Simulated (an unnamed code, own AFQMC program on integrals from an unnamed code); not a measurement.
# GeH2O (singlet): AFQMC on the coupled-cluster ladder at distance Ge1–O2 = 1.951 Å, cc-pVDZ

How near does AFQMC come to the top of the ladder for GeH2O (singlet)?

The runs use the unnamed code, Gaussian basis, and an in-house AFQMC program on its integrals; all values are calculated; cc-pVDZ, frozen cores.

To be run: PBE (unrestricted); r2SCAN (unrestricted); PBE0 (unrestricted); B3LYP (unrestricted); wB97M-V (unrestricted); B2PLYP (unrestricted); CCSD(T) on RHF; CCSDT(Q) on RHF; Phaseless AFQMC, CISD trial on RHF; UHF; CCSD(T) on UHF; CCSDT(Q) on UHF; Phaseless AFQMC, single-determinant trial on UHF; Free-projection AFQMC, CISD trial on UHF.

8 further runs of the same task are left out: 1 for a known fault of the program, 7 that didn't finish.

## Step 1: The geometry

The geometry derives from a PBE0/def2-TZVP stationary point (not a proven minimum). One bond is set to the value named and the two fragments are kept rigid. No spin-orbit coupling is included. The filled d shell of Ge may be among the frozen orbitals whatever the setting's name suggests; the logs give the count.

4 atoms, charge 0, spin multiplicity 1.

Atoms are counted from 1 here; the program's logs count them from 0.

Bond lengths: Ge1–O2 1.951 Å, Ge1–H3 1.542 Å, Ge1–H4 1.542 Å. Angles: O2–Ge1–H3 123.4°, O2–Ge1–H4 123.4°, H3–Ge1–H4 113.2°.

## Step 2: PBE (unrestricted)

in.yaml

```yaml
crystal:
  periodic: [false, false, false]
  atoms:
    - {symbol: Ge, position_ang: [0.000000, 0.000000, 0.325443]}
    - {symbol: O, position_ang: [0.000000, 0.000000, -1.625557]}
    - {symbol: H, position_ang: [0.000000, 1.286605, 1.174558]}
    - {symbol: H, position_ang: [0.000000, -1.286605, 1.174558]}
basis:
  gaussian: {orbitals: cc-pVDZ}
magnetization: {spin_polarized: true, initial_magnetization: 0}
hamiltonian: {xc: {name: PBE}}
output: {orbitals: {seedname: orbitals}}
```

Command:

```console
dft run in.yaml --threads 1 --pin off --events-out ev --progress --plain --max-ram 1382MiB
```

The program printed:

```text
Functional definition: PBE
  name "PBE"
  cite "Perdew, Burke & Ernzerhof, Phys. Rev. Lett. 77, 3865 (1996) doi:10.1103/PhysRevLett.77.3865"
  parent pbe
  parameter kappa = 0.804
  parameter beta = 0.06672455060314922
  exchange = pbe_x(kappa = kappa, mu = beta*pi^2/3)
  correlation = pbe_c(beta = beta)
626 factors; their error is unknown
mean field evaluation 1: about -58572.4244 eV, gradient 5.0e1 eV
mean field evaluation 2: about -58384.6949 eV, gradient 1.2e2 eV
mean field evaluation 4: about -58583.4781 eV, gradient 7.5e0 eV
mean field evaluation 8: about -58583.8750 eV, gradient 6.3e-1 eV
mean field evaluation 16: about -58583.8611 eV, gradient 4.7e-5 eV
mean field evaluation 32: about -58582.9384 eV, gradient 3.8e0 eV
mean field -58583.86111169 eV, -2152.9171862874 hartree, gradient 9.4e-6 eV, S^2 0.000000; 4 other end points of the search recorded, 0 dependent functions left out
reference -58583.86113839 eV, -2152.9171872686 hartree; 21, 21 occupied and 30, 30 virtual orbitals, 626 factors
Total energy: -58583.86113839 eV, -2152.9171872686 hartree
```

Run time: 2.6 s. Hardware: 1 thread of Intel Xeon 6975P-C (Granite Rapids), shared host.

From the report: ⟨S²⟩ of the determinant 0.000 (pure singlet: 0.00).

## Step 3: r2SCAN (unrestricted)

Edit in.yaml of step 2 so:

```diff
@@ -10,3 +10,2 @@
 magnetization: {spin_polarized: true, initial_magnetization: 0}
-hamiltonian: {xc: {name: PBE}}
-output: {orbitals: {seedname: orbitals}}
+hamiltonian: {xc: {name: r2SCAN}}
```

Same command.

The program printed, shortened:

```text
Functional definition: r2SCAN
  name "r2SCAN"
  cite "Furness, Kaplan, Ning, Perdew & Sun, J. Phys. Chem. Lett. 11, 8208 (2020) doi:10.1021/acs.jpclett.0c02405"
  cite "Furness, Kaplan, Ning, Perdew & Sun, J. Phys. Chem. Lett. 11, 9248 (2020) doi:10.1021/acs.jpclett.0c03077"
  parent r2scan
[...]
626 factors; their error is unknown
[...]
mean field -58593.00269057 eV, -2153.2531331146 hartree, gradient 5.8e-6 eV, S^2 0.092787; 3 other end points of the search recorded, 0 dependent functions left out
reference -58593.00269931 eV, -2153.2531334360 hartree; 21, 21 occupied and 30, 30 virtual orbitals, 626 factors
Total energy: -58593.00269931 eV, -2153.2531334360 hartree
```

It took 7.5 s on 1 thread of Intel Xeon 6975P-C (Granite Rapids), shared host.

From the report: ⟨S²⟩ of the determinant 0.093 (pure singlet: 0.00).

## Step 4: PBE0 (unrestricted)

Edit in.yaml of step 3 so:

```diff
@@ -10,2 +10,3 @@
 magnetization: {spin_polarized: true, initial_magnetization: 0}
-hamiltonian: {xc: {name: r2SCAN}}
+hamiltonian: {xc: {name: PBE0}}
+output: {orbitals: {seedname: orbitals}}
```

The command is unchanged.

The program printed, shortened:

```text
Functional definition: PBE0
  name "PBE0"
  cite "Adamo & Barone, J. Chem. Phys. 110, 6158 (1999) doi:10.1063/1.478522"
  cite "Perdew, Burke & Ernzerhof, Phys. Rev. Lett. 77, 3865 (1996) doi:10.1103/PhysRevLett.77.3865"
  parent pbe
[...]
542 factors; integrals over basis functions are off by at most 1.2e-3 eV
[...]
mean field -58584.79713618 eV, -2152.9515845527 hartree, gradient 7.5e-6 eV, S^2 0.137054; 3 other end points of the search recorded, 0 dependent functions left out
reference -58584.79715670 eV, -2152.9515853071 hartree; 21, 21 occupied and 30, 30 virtual orbitals, 542 factors
Total energy: -58584.79715670 eV, -2152.9515853071 hartree
```

Wall time 3.4 s (1 thread of Intel Xeon 6975P-C (Granite Rapids), shared host).

From the report: ⟨S²⟩ of the determinant 0.137 (pure singlet: 0.00).

## Step 5: B3LYP (unrestricted)

Edit in.yaml of step 4 so:

```diff
@@ -10,3 +10,2 @@
 magnetization: {spin_polarized: true, initial_magnetization: 0}
-hamiltonian: {xc: {name: PBE0}}
-output: {orbitals: {seedname: orbitals}}
+hamiltonian: {xc: {name: B3LYP}}
```

Same command.

The program printed, shortened:

```text
Functional definition: B3LYP
  name "B3LYP"
  cite "Stephens, Devlin, Chabalowski & Frisch, J. Phys. Chem. 98, 11623 (1994) doi:10.1021/j100096a001"
  cite "Becke, Phys. Rev. A 38, 3098 (1988) doi:10.1103/PhysRevA.38.3098"
  cite "Lee, Yang & Parr, Phys. Rev. B 37, 785 (1988) doi:10.1103/PhysRevB.37.785"
  cite "Vosko, Wilk & Nusair, Can. J. Phys. 58, 1200 (1980) doi:10.1139/p80-159"
[...]
542 factors; integrals over basis functions are off by at most 1.2e-3 eV
[...]
mean field -58595.61733375 eV, -2153.3492194794 hartree, gradient 6.6e-7 eV, S^2 0.000000; 2 other end points of the search recorded, 0 dependent functions left out
reference -58595.61752159 eV, -2153.3492263822 hartree; 21, 21 occupied and 30, 30 virtual orbitals, 542 factors
Total energy: -58595.61752159 eV, -2153.3492263822 hartree
```

Wall time 1.8 s (1 thread of Intel Xeon 6975P-C (Granite Rapids), shared host).

From the report: ⟨S²⟩ of the determinant 0.000 (pure singlet: 0.00).

## Step 6: wB97M-V (unrestricted)

Edit in.yaml of step 5 so:

```diff
@@ -10,2 +10,3 @@
 magnetization: {spin_polarized: true, initial_magnetization: 0}
-hamiltonian: {xc: {name: B3LYP}}
+hamiltonian: {xc: {name: wB97M-V}}
+output: {orbitals: {seedname: orbitals}}
```

Same command.

The program printed, shortened:

```text
Functional definition: wB97M-V
  name "wB97M-V"
  cite "Mardirossian & Head-Gordon, J. Chem. Phys. 144, 214110 (2016) doi:10.1063/1.4952647"
  cite "Becke, J. Chem. Phys. 107, 8554 (1997) doi:10.1063/1.475007"
  cite "Vydrov & Van Voorhis, J. Chem. Phys. 133, 244103 (2010) doi:10.1063/1.3521275"
  # Of w^i u^j: cxij and so on, Table III.
[...]
  gx(w, u) = 1 - cx + cx01*u + cx10*w
  gss(w, u) = css00 + css04*u^4 + css10*w + css20*w^2 + css43*w^4*u^3
  gos(w, u) = cos00 + cos10*w + (cos20 + cos21*u)*w^2 + (cos60 + cos61*u)*w^6
[...]
      + integral(e_c_pw_mod_opposite_spin*gos(b97_w_opposite, b97_u_opposite)) + vv10(b, c)
542 factors; integrals over basis functions are off by at most 1.2e-3 eV
147 factors; integrals over basis functions are off by at most 5.3e-6 eV
[...]
mean field -58590.17045384 eV, -2153.1490503349 hartree, gradient 7.5e-6 eV, S^2 0.000000; 1 other end points of the search recorded, 0 dependent functions left out
reference -58590.17048593 eV, -2153.1490515138 hartree; 21, 21 occupied and 30, 30 virtual orbitals, 542 factors
Total energy: -58590.17048593 eV, -2153.1490515138 hartree
```

Wall time 7.5 s (1 thread of Intel Xeon 6975P-C (Granite Rapids), shared host).

From the report: ⟨S²⟩ of the determinant 0.000 (pure singlet: 0.00).

## Step 7: B2PLYP (unrestricted)

Edit in.yaml of step 6 so:

```diff
@@ -10,3 +10,3 @@
 magnetization: {spin_polarized: true, initial_magnetization: 0}
-hamiltonian: {xc: {name: wB97M-V}}
-output: {orbitals: {seedname: orbitals}}
+hamiltonian: {xc: {name: B2PLYP}}
+correlation: {electrons: outside_noble_gas}
```

Launched as before.

The program printed, shortened:

```text
Functional definition: B2PLYP
  name "B2PLYP"
  cite "Grimme, J. Chem. Phys. 124, 034108 (2006) doi:10.1063/1.2148954"
  cite "Becke, Phys. Rev. A 38, 3098 (1988) doi:10.1103/PhysRevA.38.3098"
  cite "Lee, Yang & Parr, Phys. Rev. B 37, 785 (1988) doi:10.1103/PhysRevB.37.785"
[...]
542 factors; integrals over basis functions are off by at most 1.2e-3 eV
[...]
mean field -58578.39624956 eV, -2152.7163563081 hartree, gradient 3.5e-6 eV, S^2 0.574387; 10 other end points of the search recorded, 0 dependent functions left out
15 core orbitals not correlated: weight in the atoms' cores, before any rotation towards them, 0.998 or more for the frozen orbitals, at most 0.003 for the correlated occupied ones
reference -58578.39637206 eV, -2152.7163608100 hartree; 6, 6 occupied and 30, 30 virtual orbitals, 542 factors
second order -9.56996541 eV of doubles, -0.00000000 eV of singles
Total energy: -58580.98026272 eV, -2152.8113170403 hartree
```

Wall time 8 s (1 thread of Intel Xeon 6975P-C (Granite Rapids), shared host).

From the report: ⟨S²⟩ of the determinant 0.574 (pure singlet: 0.00). The determinant is far from a pure spin state, so its energy mixes those of several spin states (harmless only where they are near-degenerate, as at dissociation).

## Step 8: CCSD(T) on RHF

Edit in.yaml of step 7 so:

```diff
@@ -9,4 +9,3 @@
   gaussian: {orbitals: cc-pVDZ}
-magnetization: {spin_polarized: true, initial_magnetization: 0}
-hamiltonian: {xc: {name: B2PLYP}}
-correlation: {electrons: outside_noble_gas}
+magnetization: {spin_polarized: false}
+correlation: {method: ccsd_t, electrons: outside_noble_gas, hamiltonian_folder: ham}
```

Same command.

The program printed, shortened:

```text
Functional definition: HF
  name "HF"
  cite "Fock, Z. Phys. 61, 126 (1930) doi:10.1007/BF01340294"
  parent pbe
[...]
542 factors; integrals over basis functions are off by at most 1.2e-3 eV
[...]
mean field -58538.05646823 eV, -2151.2338966878 hartree, gradient 2.0e-6 eV, S^2 0.000000; 1 other end points of the search recorded, 0 dependent functions left out; unrestricted orbitals would lower it
[...]
15 core orbitals not correlated: weight in the atoms' cores, before any rotation towards them, 0.999 or more for the frozen orbitals, at most 0.001 for the correlated occupied ones
reference -58538.05646823 eV, -2151.2338966878 hartree; 6, 6 occupied and 30, 30 virtual orbitals, 542 factors
second order -8.47394638 eV of doubles, -0.00000000 eV of singles
cycle   1  -7.98251524 eV  change    4.9e-1 eV  update   2.2e-1
[...]
cycle  13  -8.90040714 eV  change    2.1e-6 eV  update   5.7e-6
perturbative correction -0.52601299 eV, -0.0193306210 hartree
Total energy: -58547.48288836 eV, -2151.5803112382 hartree
```

Run time: 1.6 s. Hardware: 1 thread of Intel Xeon 6975P-C (Granite Rapids), shared host.

From the report: correlation -9.4264 eV; T1 0.071; largest double amplitude 0.15.

This run also writes the integrals to the folder ham.

## Step 9: CCSDT(Q) on RHF

Edit in.yaml of step 8 so:

```diff
@@ -10,2 +10,2 @@
 magnetization: {spin_polarized: false}
-correlation: {method: ccsd_t, electrons: outside_noble_gas, hamiltonian_folder: ham}
+correlation: {method: ccsdt_q, electrons: outside_noble_gas}
```

The command is unchanged.

The program printed, shortened:

```text
Functional definition: HF
  name "HF"
  cite "Fock, Z. Phys. 61, 126 (1930) doi:10.1007/BF01340294"
  parent pbe
[...]
961 factors; integrals over basis functions are off by at most 1.1e-7 eV
[...]
mean field -58538.05665446 eV, -2151.2339035316 hartree, gradient 2.3e-6 eV, S^2 0.000000; 1 other end points of the search recorded, 0 dependent functions left out; unrestricted orbitals would lower it
15 core orbitals not correlated: weight in the atoms' cores, before any rotation towards them, 0.999 or more for the frozen orbitals, at most 0.001 for the correlated occupied ones
reference -58538.05665446 eV, -2151.2339035316 hartree; 6, 6 occupied and 30, 30 virtual orbitals, 961 factors
second order -8.47397730 eV of doubles, -0.00000000 eV of singles
cycle   1  -7.98251771 eV  change    4.9e-1 eV  update   2.3e-1
[...]
cycle  20  -9.43053178 eV  change    4.2e-7 eV  update   1.5e-6
perturbative correction -0.11559632 eV, -0.0042480865 hartree
Total energy: -58547.60278257 eV, -2151.5847172688 hartree
```

Run time: 5.5 s. Hardware: 1 thread of Intel Xeon 6975P-C (Granite Rapids), shared host.

From the report: correlation -9.5461 eV; T1 0.075; largest double amplitude 0.22.

## Step 10: Phaseless AFQMC, CISD trial on RHF

It reads the integrals that the CCSD(T) run on this determinant wrote.

Command:

```console
afqmc ham --method phaseless --trial cisd --walkers 60 --populations 1 --least-time 40 --time-step 0.005 --steps-per-block 50 --equilibration-blocks 28 --max-blocks 300 --target-error 0.00042 --factor-cut 1e-05 --seed 3589 --release-times 0.24,0.51,0.99,1.62,2.4 --release-step 0.03 --release-every 4 --taylor-order 6
```

The program printed:

```text
orbitals 36  electrons 6 6  factors 280 of 542
reference energy -2151.23389669 Eh
CCSD correlation -0.32708388 Eh in 15 cycles, weight of the determinant in the CISD state 0.7714
energy of the start -2151.560980 Eh
 block  time / (1/Eh)  mean weight  energy / Eh
     1     0.250  1.0001  -2151.560839
     2     0.500  1.0009  -2151.580315
     3     0.750  0.9978  -2151.579778
     4     1.000  0.9987  -2151.575485
     5     1.250  1.0010  -2151.577247
     6     1.500  1.0012  -2151.568890
     7     1.750  1.0017  -2151.569585
     8     2.000  0.9998  -2151.570891
     9     2.250  0.9987  -2151.566209
    10     2.500  0.9986  -2151.576028
    17     4.250  0.9988  -2151.586717
    25     6.250  1.0018  -2151.590372
    33     8.250  0.9985  -2151.571209
    41    10.250  1.0011  -2151.575604
    49    12.250  0.9982  -2151.568701
    57    14.250  0.9973  -2151.563025
    65    16.250  1.0009  -2151.594852
    73    18.250  0.9977  -2151.590389
    81    20.250  1.0004  -2151.564958
    89    22.250  1.0004  -2151.569478
    97    24.250  1.0014  -2151.580775
   105    26.250  0.9998  -2151.567411
   113    28.250  0.9992  -2151.576054
   121    30.250  1.0012  -2151.564906
   129    32.250  1.0006  -2151.569641
   137    34.250  1.0016  -2151.582433
   145    36.250  1.0009  -2151.583693
   153    38.250  1.0016  -2151.578067
   161    40.250  0.9987  -2151.570771
   169    42.250  1.0024  -2151.561399
   177    44.250  1.0004  -2151.575338
   185    46.250  1.0017  -2151.597813
   193    48.250  0.9984  -2151.562012
   201    50.250  0.9999  -2151.583690
   209    52.250  1.0010  -2151.577786
   217    54.250  1.0022  -2151.560604
   225    56.250  0.9979  -2151.565424
   233    58.250  1.0003  -2151.644314
   241    60.250  1.0008  -2151.608149
   249    62.250  0.9925  -2151.575616
   257    64.250  0.9990  -2151.574474
   265    66.250  1.0002  -2151.574816
   273    68.250  1.0002  -2151.584363
   281    70.250  1.0031  -2151.575049
   289    72.250  1.0008  -2151.568817
   297    74.250  1.0015  -2151.570931
   305    76.250  0.9957  -2151.580906
   313    78.250  0.9989  -2151.570148
   321    80.250  1.0005  -2151.594042
blocks merged  error / Eh  count
     1  0.000793  300
     2  0.000980  150
     4  0.001075  75
     8  0.001096  37
    16  0.001155  18
    32  0.000967  9
released: time / (1/Eh)  energy / Eh  error  mean overlap
  0.24  -2151.578718  0.001341  0.9998
  0.51  -2151.580527  0.001114  0.9928
  0.99  -2151.581094  0.001975  1.0105
  1.62  -2151.579390  0.002136  1.0473
  2.40  -2151.576659  0.002544  1.0807
energy -2151.579153 +/- 0.001155 Eh
```

Energy -58547.4514 ± 0.0314 eV. Caveats: constraint bias not in the error; error above the target.

## Step 11: UHF

Edit in.yaml of step 9 so:

```diff
@@ -9,3 +9,4 @@
   gaussian: {orbitals: cc-pVDZ}
-magnetization: {spin_polarized: false}
-correlation: {method: ccsdt_q, electrons: outside_noble_gas}
+magnetization: {spin_polarized: true, initial_magnetization: 0}
+hamiltonian: {xc: hf}
+output: {orbitals: {seedname: orbitals}}
```

Command:

```console
dft run in.yaml --threads 1 --pin off --events-out ev --progress --plain --max-ram 1382MiB
```

The program printed, shortened:

```text
Functional definition: HF
  name "HF"
  cite "Fock, Z. Phys. 61, 126 (1930) doi:10.1007/BF01340294"
  parent pbe
[...]
542 factors; integrals over basis functions are off by at most 1.2e-3 eV
[...]
mean field -58539.03876439 eV, -2151.2699954057 hartree, gradient 1.5e-5 eV, S^2 0.923979; 7 other end points of the search recorded, 0 dependent functions left out
reference -58539.03876439 eV, -2151.2699954057 hartree; 21, 21 occupied and 30, 30 virtual orbitals, 542 factors
Total energy: -58539.03876439 eV, -2151.2699954057 hartree
```

Wall time 2.6 s (1 thread of Intel Xeon 6975P-C (Granite Rapids), shared host).

From the report: ⟨S²⟩ of the determinant 0.924 (pure singlet: 0.00). The determinant is far from a pure spin state, so its energy mixes those of several spin states (harmless only where they are near-degenerate, as at dissociation).

## Step 12: CCSD(T) on UHF

Edit in.yaml of step 11 so:

```diff
@@ -10,3 +10,2 @@
 magnetization: {spin_polarized: true, initial_magnetization: 0}
-hamiltonian: {xc: hf}
-output: {orbitals: {seedname: orbitals}}
+correlation: {method: ccsd_t, electrons: outside_noble_gas, hamiltonian_folder: ham}
```

The command is unchanged.

The program printed, shortened:

```text
Functional definition: HF
  name "HF"
  cite "Fock, Z. Phys. 61, 126 (1930) doi:10.1007/BF01340294"
  parent pbe
[...]
542 factors; integrals over basis functions are off by at most 1.2e-3 eV
[...]
mean field -58539.03876439 eV, -2151.2699954057 hartree, gradient 8.7e-6 eV, S^2 0.923979; 16 other end points of the search recorded, 0 dependent functions left out
determinant -58539.03876439 eV, -2151.2699954057 hartree, with singles and doubles -58546.83011438 eV, -2151.5563222366 hartree
determinant -58538.42397921 eV, -2151.2474024672 hartree, with singles and doubles -58545.44835710 eV, -2151.5055435931 hartree
determinant -58538.05646823 eV, -2151.2338966878 hartree, with singles and doubles -58546.95133190 eV, -2151.5607768983 hartree
determinant -58536.36505554 eV, -2151.1717384177 hartree, with singles and doubles -58543.63596051 eV, -2151.4389392472 hartree
[...]
determinant -58536.08161705 eV, -2151.1613222454 hartree, with singles and doubles -58543.21126420 eV, -2151.4233319455 hartree
determinant -58539.03876439 eV, -2151.2699954057 hartree, with singles and doubles -58546.96642319 eV, -2151.5613314932 hartree
determinant -58538.05646823 eV, -2151.2338966878 hartree, with singles and doubles -58546.95687260 eV, -2151.5609805152 hartree
15 core orbitals not correlated: weight in the atoms' cores, before any rotation towards them, 0.996 or more for the frozen orbitals, at most 0.003 for the correlated occupied ones
reference -58539.03876439 eV, -2151.2699954057 hartree; 6, 6 occupied and 30, 30 virtual orbitals, 542 factors
second order -6.42596211 eV of doubles, -0.00000000 eV of singles
cycle   1  -7.92766058 eV  change   -1.8e-6 eV  update   3.5e-6
perturbative correction -0.33996944 eV, -0.0124936466 hartree
WARN: the results are in doubt because among natural orbitals full CI differs from the method by -0.097 eV
Total energy: -58547.30639442 eV, -2151.5738252052 hartree
In doubt: among natural orbitals full CI differs from the method by -0.097 eV
```

It took 15 s on 1 thread of Intel Xeon 6975P-C (Granite Rapids), shared host.

From the report: ⟨S²⟩ of the determinant 0.924 (pure singlet: 0.00); correlation -8.2676 eV; T1 0.113; largest double amplitude 0.22. The determinant is far from a pure spin state, so its energy mixes those of several spin states (harmless only where they are near-degenerate, as at dissociation). The program marks this result as in doubt; its last lines say why.

This run also writes the integrals to the folder ham.

[end of part 1 of 2]
